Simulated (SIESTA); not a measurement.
# Si under changes of volume

One of the cells (20.165 Å³/atom); the others are scaled copies at fixed shape and fractional positions:

```
Si
1.0
     0.00000    2.72185    2.72185
     2.72185    0.00000    2.72185
     2.72185    2.72185    0.00000
Si
2
Direct
  0.50000 0.50000 0.50000
  0.75000 0.75000 0.75000
```

* Program: SIESTA 5.4.2
* Functional: PBEJsJrLO
* Potentials or basis: PseudoDojo 0.4 standard (PBE files)
* Basis: DZP (energy shift 0.002 Ry)
* Grid cutoff: 500 Ry
* Energy shift: 0.002 Ry
* k mesh: 8 × 8 × 8
* Occupations: fermi-dirac, width 0.05 eV
* Spin: no spin polarisation

| volume (Å³/atom) | energy over the lowest point (meV/atom) | pressure (GPa) | gap on the mesh (eV) |
| --- | --- | --- | --- |
| 18.955 | 42.79 | 8.9 | 0.47 |
| 19.358 | ? | ? | ? |
| 19.761 | 10.68 | 4.1 | 0.53 |
| 20.165 | 2.90 | 2.1 | 0.57 |
| 20.568 | 0.00 | 0.3 | 0.59 |
| 20.971 | 1.46 | -1.4 | 0.62 |
| 21.375 | 6.95 | -2.9 | 0.65 |

What does the run at 19.358 Å³/atom give?

Energy over the lowest point 23.77 meV/atom; pressure 6.3 GPa; gap on the mesh 0.50 eV.

Worked out: A Birch-Murnaghan fit of order 3 (a polynomial in V^(-2/3)) to the other rows has its minimum at 20.63 Å³/atom with B0 = V·E''(V) = 88 GPa and B' = 4.0. It gives 23.79 meV/atom at 19.358 Å³/atom, against the run's 23.77, and -dE/dV = 6.3 GPa, against 6.3. A straight line through the other rows of the gap, of slope 1.49 eV per unit of ln V, gives 0.50 eV, against the run's 0.50.

Energies are extrapolated to zero smearing.

Caveats: the potentials were made for another functional, which shifts forces and pressure; the basis of atomic orbitals isn't converged, which shifts pressures, moduli and gaps.

A mesh can miss the band edges.

Timing: 7 timed runs behind this (PBEJsJrLO single point; inputs of 2 atoms) took 30 to 36 s of wall time each (median 33 s), on one thread of Arm Neoverse V1. Launch command of the longest: `siesta Si.fdf > Si.out 2>&1`. The hosts were shared, so the times are rough.
